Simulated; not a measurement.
# InAg3: stress in a strained cell

Aim: deform InAg3 (zz strain of +2 %) and compute stress, forces and field gradients with LAPW, PAW and all-electron datasets made for the crystal.

Computed with an electronic-structure code (DFT PBEsol, scalar-relativistic, unless a step's input says otherwise).

## 1. The starting structure

It takes space group Pm-3m (No. 221, cubic). The conventional cell has a = 4.144 Å, b = 4.144 Å, c = 4.144 Å, α = 90.00°, β = 90.00°, γ = 90.00°. In (site symmetry m-3m) is surrounded by 12 Ag at 2.93 Å. Around Ag (site symmetry 4/mmm) lie 4 In at 2.93 Å and 8 Ag at 2.93 Å.

As a file:

```xyz
4
Lattice="4.1440 0.0000 0.0000 0.0000 4.1440 0.0000 0.0000 0.0000 4.1440" Properties=species:S:1:pos:R:3 pbc="T T T"
In    0.0000    0.0000    0.0000
Ag    0.0000    2.0720    2.0720
Ag    2.0720    0.0000    2.0720
Ag    2.0720    2.0720    0.0000
```

Atoms are numbered in the order of the input: In1, Ag2, Ag3, Ag4.

## 2. The deformed structure

Space group Pm-3m before, P4/mmm after.

## 3. Full-potential LAPW

input.yaml

```yaml
crystal:
  lattice:
    - [4.144, 0.0, 0.0]
    - [0.0, 4.144, 0.0]
    - [0.0, 0.0, 4.22688]
  atoms:
    - { symbol: In, position: [0.0, 0.0, 0.0] }
    - { symbol: Ag, position: [0.0, 0.5, 0.5] }
    - { symbol: Ag, position: [0.5, 0.0, 0.5] }
    - { symbol: Ag, position: [0.5, 0.5, 0.0] }
kpoints:
  mp_grid: { grid: [9, 9, 9] }
  band_path:
    path:
      - [0.0, 0.0, 0.0]
      - [0.0, 0.5, 0.0]
      - [0.5, 0.5, 0.0]
      - [0.0, 0.0, 0.0]
      - [0.0, 0.0, 0.5]
      - [0.0, 0.5, 0.5]
      - [0.5, 0.5, 0.5]
      - [0.0, 0.0, 0.5]
      - [0.0, 0.5, 0.0]
    npoints: 5
scf:
  occupations: { method: fermi_dirac, width: 0.05 }
hamiltonian:
  xc: pbesol
  pseudopotentials: { kind: all_electron, lapw: { basis_error: 0.0005 } }
output:
  forces: true
  stress: true
  eigenvalues: true
```

The run is started by

```bash
$ dft run input.yaml --threads 1 --pin off --max-ram 4096MiB --backend cpu --events-out ev --progress --plain --runs-dir out
```

Log:

```text
LAPW: plane waves up to 8.101 Å⁻¹, error target 5.0e-4 eV per atom; small_component_spin mean_spin; Ag in spheres of 1.465 Å, 19 of its electrons in bands, Dirac shells []; In in spheres of 1.465 Å, 21 of its electrons in bands, Dirac shells []
Engine: dft
Pseudopotentials: kind: all_electron
Pseudopotential: In, LAPW, valence charge 21, Koelling and Harmon's equation, gaussian nucleus
Pseudopotential: Ag, LAPW, valence charge 19, Koelling and Harmon's equation, gaussian nucleus
Functional definition: PBEsol
  exchange = pbesol_x
  correlation = pbesol_c
Crystal: 4 atoms, lattice volume = 72.587 Å³
Basis set: ecut = 250.05650952293968 eV, 643 PW (Γ), exchange–correlation at level 2
Bands: 47, of which v1, the nominal top of the filled ones, is band 39 counted from 1 (38 counted from 0)
Symmetry: 16 space group operations
Space group: P4/mmm (ITA 123), of the structure as read, at distance tolerance 4.2e-5 Å
k-points: 75 of 729
Non-local potential: In, projectors of the file, none
Non-local potential: Ag, projectors of the file, none
Initial density: superposition of atomic densities (chi_scale 0.1, normalization cell, long waves kept (reshape's long-wave potential 0.00 eV rms))
Initial wavefunctions: plane waves of lowest kinetic energy (no species holds an atomic orbital)
Functional: x = pbesol(κ = 0.804, μ = 0.12345679012345678), c = pbesol(β = 0.046)
iter 1 solved again at ethr=3.44e-4 eV; its pass at ethr=1.00e-1 eV (dr2=2.68e-1 eV) is discarded
SCF iter   1: F=—  HF=-593738.937981 eV  |F-HF|=—  |Δ(HF+E_count)|=         —  Δρ=2.14e-2  dr2=2.69e-1  ethr=3.44e-4  ⟨swp⟩=2.4  Hψ=24774  notcnv=0
preconditioner: auto → Kerker (q_TF=auto, 2.761 Å⁻¹)  [metal: Δε(μ)=0.004 eV  Ē_g=12.123 eV  σ=0.050 eV  W_gap=0.02  n_scr=26 (ndim 8)  ℏωp=29.6 eV  f_vac=0.000  D(μ)=2.12/eV (n_scr^D=18)]
SCF iter   2: F=—  HF=-593738.125440 eV  |F-HF|=—  |Δ(HF+E_count)|=   8.13e-1  Δρ=5.89e-3  dr2=4.89e-2  ethr=3.44e-4  ⟨swp⟩=3.0  Hψ=12021  notcnv=0
SCF iter   3: F=—  HF=-593737.814701 eV  |F-HF|=—  |Δ(HF+E_count)|=   3.11e-1  Δρ=6.01e-3  dr2=2.18e-2  ethr=6.27e-5  ⟨swp⟩=3.0  Hψ=11570  notcnv=0
SCF iter   4: F=—  HF=-593737.803430 eV  |F-HF|=—  |Δ(HF+E_count)|=         —  Δρ=2.65e-3  dr2=5.66e-3  ethr=2.79e-5  ⟨swp⟩=2.0  Hψ=10219  notcnv=0
the basis was enlarged: its passes take 302.4 KiB over the memory plan, 1 of 1 planned eigensolver slots
SCF iter   5: F=—  HF=-593737.803230 eV  |F-HF|=—  |Δ(HF+E_count)|=   2.00e-4  Δρ=1.28e-3  dr2=1.47e-3  ethr=7.26e-6  ⟨swp⟩=2.0  Hψ=10219  notcnv=0
SCF iter   6: F=—  HF=-593737.803402 eV  |F-HF|=—  |Δ(HF+E_count)|=   1.72e-4  Δρ=4.19e-4  dr2=1.67e-4  ethr=1.88e-6  ⟨swp⟩=2.0  Hψ=10219  notcnv=0
SCF iter   7: F=—  HF=-593737.803449 eV  |F-HF|=—  |Δ(HF+E_count)|=   4.70e-5  Δρ=1.94e-4  dr2=4.32e-5  ethr=2.14e-7  ⟨swp⟩=2.0  Hψ=10219  notcnv=0
SCF iter   8: F=—  HF=-593737.803382 eV  |F-HF|=—  |Δ(HF+E_count)|=   6.72e-5  Δρ=1.19e-4  dr2=7.25e-6  ethr=5.54e-8  ⟨swp⟩=2.0  Hψ=10222  notcnv=0
iter 9 solved again at ethr=5.97e-10 eV; its pass at ethr=9.30e-9 eV (dr2=4.65e-7 eV) is discarded
SCF iter   9: F=—  HF=-593737.803383 eV  |F-HF|=—  |Δ(HF+E_count)|=   9.02e-7  Δρ=2.21e-5  dr2=4.65e-7  ethr=5.97e-10  ⟨swp⟩=2.0  Hψ=17438  notcnv=0
SCF iter  10: F=-593737.803382 eV  HF=-593737.803383 eV  |F-HF|=5.03e-8  |Δ(HF+E_count)|=   8.27e-9  Δρ=6.27e-6  dr2=7.16e-8  ethr=5.96e-10  ⟨swp⟩=2.0  Hψ=10219  notcnv=0
SCF 1 converged in 10 iterations: F = -593737.803382 eV  dr2 = 7.16e-8
NSCF: frozen V_eff on 41 k-points
SCF converged after 10 iterations
Free energy (F): -593737.803382 eV
Harris-Foulkes:  -593737.803383 eV  (|F-HF|=5.03e-8)
Internal energy: -593737.786204 eV  (E = F + TS)
E sigma→0 (E₀):  -593737.794793 eV
Entropy (-TS):   -0.017179 eV (-4.295 meV/atom)
Fermi energy:    18.430188 eV
--- Per-component energies (eV) ---
  E_band       = -1112.408847
  E_kinetic    = 621387.870394
  E_xc         = -16272.047596
  E_electrostatic = -1198853.609002  (all electrons and nuclei)
  E_smearing   = -0.017179  (= −TS)
  E_closure    = 0.000000  (closes the sum)
  E_atoms      = -593724.723899  (free atoms, spherical and without spin; not in F)
  Σ components = -593737.803382   (vs F -593737.803382, Δ=0.00e0)
  Basis errors (estimates in eV, not in F): energy 1.1e-4 per atom: plane waves 9.9e-5 (5.0e-5 summed), levels above the bands 1.4e-75, relativity 1.0e-8, radial functions 1.3e-5, core shells 3.3e-7; eigenvalues (radial functions only) 4.4e-7; not estimated: angular momenta, meshes, grids; target (lapw.basis_error) 5.0e-4; muffin-tin radii Ag 1.465 Å, In 1.465 Å
--- Forces (eV/Å), atoms counted from 1 ---
  atom   1  In    -0.00000000    -0.00000000     0.00000000
  atom   2  Ag    -0.00000000     0.00000000     0.00000000
  atom   3  Ag    -0.00000000    -0.00000000     0.00000000
  atom   4  Ag    -0.00000000     0.00000000     0.00000000
  max |Σ_I F_I| component: 6.96e-31 eV/Å
--- Stress (GPa, compression-positive) ---
       -2.256994       0.000000       0.000000
        0.000000      -2.256994       0.000000
        0.000000       0.000000      -1.926980
  P = ⅓ Tr σ = -2.1470 GPa (-21.470 kbar)
--- Band table (eV; the first three rows and the last of 75) ---
  k-point 0: bands = ["-97.0374", "-73.9024", "-73.8721", "-73.8639", "-55.5605", "-55.5605", "-55.5555", "-37.4370", "-37.4370", "-37.4184", "-37.3952", "-37.3952", "-37.3798", "-37.3222", "-37.3049", "-37.3049", "3.6855", "3.6933", "3.7158", "3.7286", "3.7286", "9.0605", "11.7618", "12.3893", "12.4077", "12.4077", "12.5967", "12.6233", "13.8814", "13.9424", "13.9424", "14.4800", "14.5675", "14.8564", "15.1084", "15.1084", "15.1921", "17.9416", "18.2363", "18.2363", "21.2799", "22.9098", "23.1962", "26.3238", "26.4388", "26.4388", "27.4532"]
  k-point 1: bands = ["-97.0374", "-73.9023", "-73.8723", "-73.8639", "-55.5605", "-55.5605", "-55.5555", "-37.4358", "-37.4358", "-37.4162", "-37.3958", "-37.3958", "-37.3799", "-37.3246", "-37.3055", "-37.3055", "3.6881", "3.7016", "3.7165", "3.7308", "3.7308", "9.1734", "11.8209", "12.4027", "12.4431", "12.4431", "12.5731", "12.6802", "13.8607", "13.8898", "13.8898", "14.4173", "14.5636", "14.8076", "14.9612", "14.9612", "15.1922", "17.1841", "18.5227", "18.5227", "21.6800", "23.2296", "23.4457", "26.0766", "26.1962", "26.1962", "26.9946"]
  k-point 2: bands = ["-97.0374", "-73.9019", "-73.8726", "-73.8639", "-55.5605", "-55.5605", "-55.5555", "-37.4326", "-37.4326", "-37.4101", "-37.3975", "-37.3975", "-37.3800", "-37.3311", "-37.3070", "-37.3070", "3.6949", "3.7182", "3.7227", "3.7364", "3.7364", "9.5049", "11.9837", "12.4386", "12.4855", "12.5430", "12.5430", "12.8414", "13.7605", "13.7605", "13.8068", "14.2418", "14.5366", "14.6366", "14.6366", "14.6840", "15.1924", "15.8763", "19.2528", "19.2528", "21.8708", "23.3382", "24.9111", "25.3264", "25.3264", "25.8112", "26.0668"]
  k-point 74: bands = ["-97.0374", "-73.9013", "-73.8687", "-73.8684", "-55.5606", "-55.5606", "-55.5555", "-37.4450", "-37.4449", "-37.4274", "-37.4037", "-37.3668", "-37.3665", "-37.3507", "-37.3073", "-37.2865", "3.6848", "3.6992", "3.6994", "3.7968", "3.8012", "10.7368", "12.3436", "12.4103", "12.4255", "13.1773", "13.2005", "13.2673", "13.8830", "14.0033", "14.0229", "14.0697", "14.1323", "14.7358", "14.7657", "14.9278", "15.6395", "16.3046", "16.3332", "17.3623", "18.3283", "20.3419", "20.3832", "20.9422", "31.1264", "31.5991", "31.7568"]
```

Run time: 97 s. Hardware: 1 thread of Arm Neoverse V1, shared host; peak memory 0.83 GiB.

Result: pressure -2.15 GPa; no gap.

## 4. Frozen-core PAW

input.yaml

```yaml
crystal:
  lattice:
    - [4.144, 0.0, 0.0]
    - [0.0, 4.144, 0.0]
    - [0.0, 0.0, 4.22688]
  atoms:
    - { symbol: In, position: [0.0, 0.0, 0.0] }
    - { symbol: Ag, position: [0.0, 0.5, 0.5] }
    - { symbol: Ag, position: [0.5, 0.0, 0.5] }
    - { symbol: Ag, position: [0.5, 0.5, 0.0] }
kpoints:
  mp_grid: { grid: [9, 9, 9] }
scf:
  occupations: { method: fermi_dirac, width: 0.05 }
hamiltonian:
  xc: pbesol
  pseudopotentials: { kind: paw }
output:
  forces: true
  stress: true
  eigenvalues: true
  efg: { contact_densities: true }
  write_density: true
  write_potential: true
  elf: true
  volumetric_format: npy
```

The run is started by

```bash
$ dft run input.yaml --threads 1 --pin off --max-ram 4096MiB --backend cpu --events-out ev --progress --plain --runs-dir out
```

Log:

```text
Ag, In: output.efg is read without spin–orbit coupling, which moves field gradients at and beside such atoms by some per cent and up to a factor of two; PAW files take it under magnetization.noncollinear and magnetization.spin_orbit
[... 1 set-up line as earlier in the session ...]
Pseudopotentials: kind: paw
Pseudopotential: In, paw, valence charge 13, recommended cutoff 420 eV (normal)
Pseudopotential: Ag, paw, valence charge 19, recommended cutoff 420 eV (normal)
[... 3 set-up lines as earlier in the session ...]
Crystal: 4 atoms, lattice volume = 72.587 Å³
Basis set: ecut = 420 eV, 1383 PW (Γ), exchange–correlation on 60×60×60 points (8 copies of the dense FFT grid, shifted against one another)
Bands: 42, of which v1, the nominal top of the filled ones, is band 35 counted from 1 (34 counted from 0)
[... 2 set-up lines as earlier in the session ...]
k-points: 75 of 729
Non-local potential: In, projectors of the file, l = 0: 2, l = 1: 2, l = 2: 2, l = 3: 2
Non-local potential: Ag, projectors of the file, l = 0: 3, l = 1: 2, l = 2: 2, l = 3: 1
PAW form: soft (Blöchl's): semilocal exchange-correlation on the pseudo side does not see the compensation charge
PAW frozen core: In, regenerated for the run's functional, and the local potential with it (the file was generated under x = pbe(κ = 0.804, μ = 0.2195149727645171), c = pbe(β = 0.06672455060314922))
PAW frozen core: Ag, regenerated for the run's functional, and the local potential with it (the file was generated under x = pbe(κ = 0.804, μ = 0.2195149727645171), c = pbe(β = 0.06672455060314922))
PAW one-centre angular grid: In, 590 points (default); XC on 64 Gauss nodes
PAW one-centre angular grid: Ag, 590 points (default); XC on 64 Gauss nodes
Initial density: superposition of atomic densities (neutral atoms: chi_scale 0, normalization atom), corrected by the library's trained network
Initial wavefunctions: pseudopotential atomic-orbital guess
[... 1 set-up line as earlier in the session ...]
SCF iter   1: F=—  HF=-28092.373945 eV  |F-HF|=—  |Δ(HF+E_count)|=         —  Δρ=8.03e-3  dr2=4.19e-2  ethr=1.77e-3  ⟨swp⟩=6.2  Hψ=10965  notcnv=0  defer=13
preconditioner: auto → Kerker (q_TF=auto, 2.712 Å⁻¹)  [metal: Δε(μ)=0.031 eV  Ē_g=12.015 eV  σ=0.050 eV  W_gap=0.15  n_scr=26 (ndim 8)  ℏωp=29.6 eV  f_vac=0.000  D(μ)=2.23/eV (n_scr^D=18)]
SCF iter   2: F=—  HF=-28092.362983 eV  |F-HF|=—  |Δ(HF+E_count)|=   1.10e-2  Δρ=2.23e-3  dr2=3.06e-3  ethr=5.98e-5  ⟨swp⟩=2.2  Hψ=5489  notcnv=0  defer=133
SCF iter   3: F=—  HF=-28092.362076 eV  |F-HF|=—  |Δ(HF+E_count)|=   9.06e-4  Δρ=8.73e-4  dr2=4.30e-4  ethr=4.37e-6  ⟨swp⟩=2.1  Hψ=3977  notcnv=0  defer=133
SCF iter   4: F=—  HF=-28092.361966 eV  |F-HF|=—  |Δ(HF+E_count)|=   1.10e-4  Δρ=1.81e-4  dr2=4.52e-5  ethr=6.14e-7  ⟨swp⟩=2.3  Hψ=4969  notcnv=0  defer=133
SCF iter   5: F=—  HF=-28092.361978 eV  |F-HF|=—  |Δ(HF+E_count)|=   1.17e-5  Δρ=5.83e-5  dr2=5.38e-6  ethr=6.46e-8  ⟨swp⟩=2.6  Hψ=4504  notcnv=0  defer=133
SCF iter   6: F=—  HF=-28092.361976 eV  |F-HF|=—  |Δ(HF+E_count)|=   1.76e-6  Δρ=1.98e-5  dr2=2.92e-7  ethr=7.69e-9  ⟨swp⟩=2.2  Hψ=4364  notcnv=0  defer=133
SCF iter   7: F=-28092.361976 eV  HF=-28092.361976 eV  |F-HF|=1.73e-8  |Δ(HF+E_count)|=   8.35e-8  Δρ=5.45e-6  dr2=2.88e-8  ethr=1.43e-10  ⟨swp⟩=12.0  Hψ=20682  notcnv=0
SCF 1 converged in 7 iterations: F = -28092.361976 eV  dr2 = 2.88e-8
SCF converged after 7 iterations
Free energy (F): -28092.361976 eV
Harris-Foulkes:  -28092.361976 eV  (|F-HF|=1.73e-8)
Internal energy: -28092.344806 eV  (E = F + TS)
E sigma→0 (E₀):  -28092.353391 eV
Entropy (-TS):   -0.017169 eV (-4.292 meV/atom)
Fermi energy:    16.229888 eV
--- Per-component energies (eV) ---
  E_band       = -739.089034
  E_kinetic    = 1824.770979
  E_local      = -7925.002331  (includes V_loc(G=0)·N_el)
  E_nonlocal   = 615.100846
  E_hartree    = 3542.554238
  E_xc         = -764.987314
  E_vxc        = -803.658480  (∫ρ·V_xc dr)
  E_paw        = -15587.117863  (= ΣΔE_a)
  E_vpaw       = -1535.395917  (= ΣTr[D̂ρ^β])
  E_aug_tail   = 0.000926  (compensation charges beyond the density's cutoff)
  E_ewald      = -9798.868406
  E_core_change = 1.204120  (= ΣΔE_core)
  E_smearing   = -0.017169  (= −TS)
  E_closure    = -0.000000  (closes the sum)
  Σ components = -28092.361976   (vs F -28092.361976, Δ=0.00e0)
--- Forces (eV/Å), atoms counted from 1 ---
  atom   1  In    -0.00000000     0.00000000     0.00000000
  atom   2  Ag     0.00000000     0.00000000     0.00000000
  atom   3  Ag    -0.00000000    -0.00000000     0.00000000
  atom   4  Ag     0.00000000     0.00000000     0.00000000
  max |Σ_I F_I| component: 2.68e-29 eV/Å
--- Stress (GPa, compression-positive) ---
       -2.249531       0.000000       0.000000
        0.000000      -2.249531       0.000000
        0.000000       0.000000      -1.919813
  P = ⅓ Tr σ = -2.1396 GPa (-21.396 kbar)
--- PAW observables at the nuclei: V_zz in 10²¹ V/m², potentials from the cell's mean, atoms counted from 1 ---
  atom   1  In V_zz =    -0.839437   η = 0.0000   by run symmetry: allowed
            electrostatic potential = -7944.968104 V   contact ρ = 1131363.241687 e/Å³
  atom   2  Ag V_zz =    -3.182200   η = 0.2071   by run symmetry: allowed
            electrostatic potential = -7482.235333 V   contact ρ = 946997.897462 e/Å³
  atom   3  Ag V_zz =    -3.182200   η = 0.2071   by run symmetry: allowed
            electrostatic potential = -7482.235333 V   contact ρ = 946997.897462 e/Å³
  atom   4  Ag V_zz =    -4.279180   η = 0.0000   by run symmetry: allowed
            electrostatic potential = -7482.204095 V   contact ρ = 946998.244581 e/Å³
--- Band table (eV; the first three rows and the last of 75) ---
  k-point 0: bands = ["-76.1049", "-76.0746", "-76.0664", "-39.6425", "-39.6425", "-39.6226", "-39.6008", "-39.6008", "-39.5855", "-39.5237", "-39.5064", "-39.5064", "1.4820", "1.4904", "1.5121", "1.5256", "1.5256", "6.8593", "9.5641", "10.1903", "10.2089", "10.2089", "10.3959", "10.4223", "11.6798", "11.7412", "11.7412", "12.2823", "12.3696", "12.6548", "12.9096", "12.9096", "12.9931", "15.7420", "16.0366", "16.0366", "19.0788", "20.7080", "20.9942", "24.1286", "24.2434", "24.2434"]
  k-point 1: bands = ["-76.1047", "-76.0747", "-76.0664", "-39.6414", "-39.6414", "-39.6205", "-39.6014", "-39.6014", "-39.5856", "-39.5260", "-39.5070", "-39.5070", "1.4846", "1.4988", "1.5129", "1.5278", "1.5278", "6.9722", "9.6233", "10.2038", "10.2443", "10.2443", "10.3723", "10.4792", "11.6592", "11.6888", "11.6888", "12.2197", "12.3658", "12.6061", "12.7624", "12.7624", "12.9932", "14.9841", "16.3229", "16.3229", "19.4791", "21.0277", "21.2444", "23.8806", "24.0002", "24.0002"]
  k-point 2: bands = ["-76.1044", "-76.0750", "-76.0664", "-39.6383", "-39.6383", "-39.6146", "-39.6030", "-39.6030", "-39.5857", "-39.5323", "-39.5084", "-39.5084", "1.4913", "1.5146", "1.5199", "1.5334", "1.5334", "7.3037", "9.7861", "10.2398", "10.2848", "10.3440", "10.3440", "10.6404", "11.5598", "11.5598", "11.6053", "12.0441", "12.3383", "12.4378", "12.4378", "12.4831", "12.9935", "13.6762", "17.0529", "17.0529", "19.6703", "21.1367", "22.7109", "23.1292", "23.1292", "23.6134"]
  k-point 74: bands = ["-76.1038", "-76.0711", "-76.0709", "-39.6510", "-39.6509", "-39.6333", "-39.6040", "-39.5726", "-39.5723", "-39.5566", "-39.5076", "-39.4871", "1.4811", "1.4962", "1.4964", "1.5939", "1.5976", "8.5357", "10.1448", "10.2116", "10.2267", "10.9772", "11.0004", "11.0670", "11.6851", "11.8044", "11.8248", "11.8691", "11.9310", "12.5359", "12.5658", "12.7279", "13.4387", "14.1037", "14.1325", "15.1636", "16.1262", "18.1411", "18.1824", "18.7418", "28.9296", "29.4025"]
```

Wall time 17 s (1 thread of Arm Neoverse V1, shared host); peak memory 0.5 GiB.

This run gives: pressure -2.14 GPa; no gap; Vzz In1 -0.84 (η = 0.00), Ag2 -3.18 (η = 0.21), Ag4 -4.28 (η = 0.00) (10²¹ V/m²).

Density in a lattice plane of the grid's cell (edges 4.14 and 4.23 Å, at 0.000 of the third edge), which holds In and Ag.

Ten even steps from '0' (0.09 e/Å³) to '9' (20.38 e/Å³):
```
543100000000000000000134
321100000000000000000112
110000000000000000000001
000000000000000000000000
000000000000000000000000
000000000000000000000000
000000000012221000000000
000000000234543200000000
000000001357875310000000
000000001469996410000000
000000001357875310000000
000000000234543200000000
000000000012221000000000
000000000000000000000000
000000000000000000000000
000000000000000000000000
110000000000000000000001
321100000000000000000112
543100000000000000000134
653210000000000000001235
```
Columns run along the first of these edges and rows up along the second, over one cell in 24 and 20 even steps from the bottom left corner. Atoms in the plane (fractional): In at (0.00, 0.00), Ag at (0.50, 0.50).

ELF in the same plane.

Ten even steps from ' ' (0.00) to '@' (0.86):
```
      ..::::::::::::::::::::::::::::::::::..    
    ..::::::::::::::::::::::::::::::::::::::..  
..::::::::::::::::::::::::::::::::::::::::::::::
::::::::::::::::::::::::::::::::::::::::::::::::
::::::::::::::::::::::::::::::::::::::::::::::::
::::::::::::::::::----======----::::::::::::::::
::::::::::::::::--==++******++==--::::::::::::::
::::::::::::::--==++**######**++==--::::::::::::
::::::::::::::==++**##%%@@%%##**++==::::::::::::
..........::::==++##%%@@@@@@%%##++==::::........
::::::::::::::==++**##%%@@%%##**++==::::::::::::
::::::::::::::--==++**######**++==--::::::::::::
::::::::::::::::--==++******++==--::::::::::::::
::::::::::::::::::----======----::::::::::::::::
::::::::::::::::::::::::::::::::::::::::::::::::
::::::::::::::::::::::::::::::::::::::::::::::::
..::::::::::::::::::::::::::::::::::::::::::::::
    ..::::::::::::::::::::::::::::::::::::::..  
      ..::::::::::::::::::::::::::::::::::..    
        ::::::::::::::::..::::::::::::::::      
```
Columns run along the first of these edges and rows up along the second, over one cell in 24 and 20 even steps from the bottom left corner. Atoms in the plane (fractional): In at (0.00, 0.00), Ag at (0.50, 0.50).

Both are smooth fields of the valence electrons: close to the nuclei they are not physical.

(Part 1 of 2 ends here.)
